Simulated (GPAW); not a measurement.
Input of a GPAW 26.7.0 run:

File POSCAR:

```
CeC
1.0
    0.0000000000      2.5960690000      2.5960690000
    2.5960690000      0.0000000000      2.5960690000
    2.5960690000      2.5960690000      0.0000000000
Ce C
1 1
Direct
    0.0000000000      0.0000000000      0.0000000000
    0.5000000000      0.5000000000      0.5000000000
```

Potentials or basis: GPAW PAW data sets (gpaw-data 1.2.1), pw.

Launch:

```console
$ OMP_NUM_THREADS=1 gpaw run POSCAR -p 'mode=PW(800),xc=PBE,kpts={size:(9,9,9),gamma:True},occupations={name:fermi-dirac,width:0.05},nbands=20,convergence={density:1e-05,energy:1e-05},maxiter=150,txt=gpaw.txt' --properties efsMm -w gs.gpw --modify 'atoms.set_initial_magnetic_moments([1.0, 0.0])'
```

Task: What does it give for the pressure?

Result: 0.0 GPa.

Task: Estimate the band gap on the k mesh.

Result: None (metal or under the smearing width).

Task: Estimate the net moment.

Result: 0.00 μB per cell.

Caveat: one-centre terms of the f shell are cut off; the magnetic or orbital state may not be the lowest; spin-orbit coupling is left out, which moves the levels of the heavy elements; without U or exact exchange the f levels are misplaced, which can close gaps and shift moments and volumes. The state reached can hang on the start; a lower one may exist.

Timing: the PBE single point behind this (2 atoms in its input) needed 72 s of wall time on one thread of Arm Neoverse V2. The host was shared with other jobs.
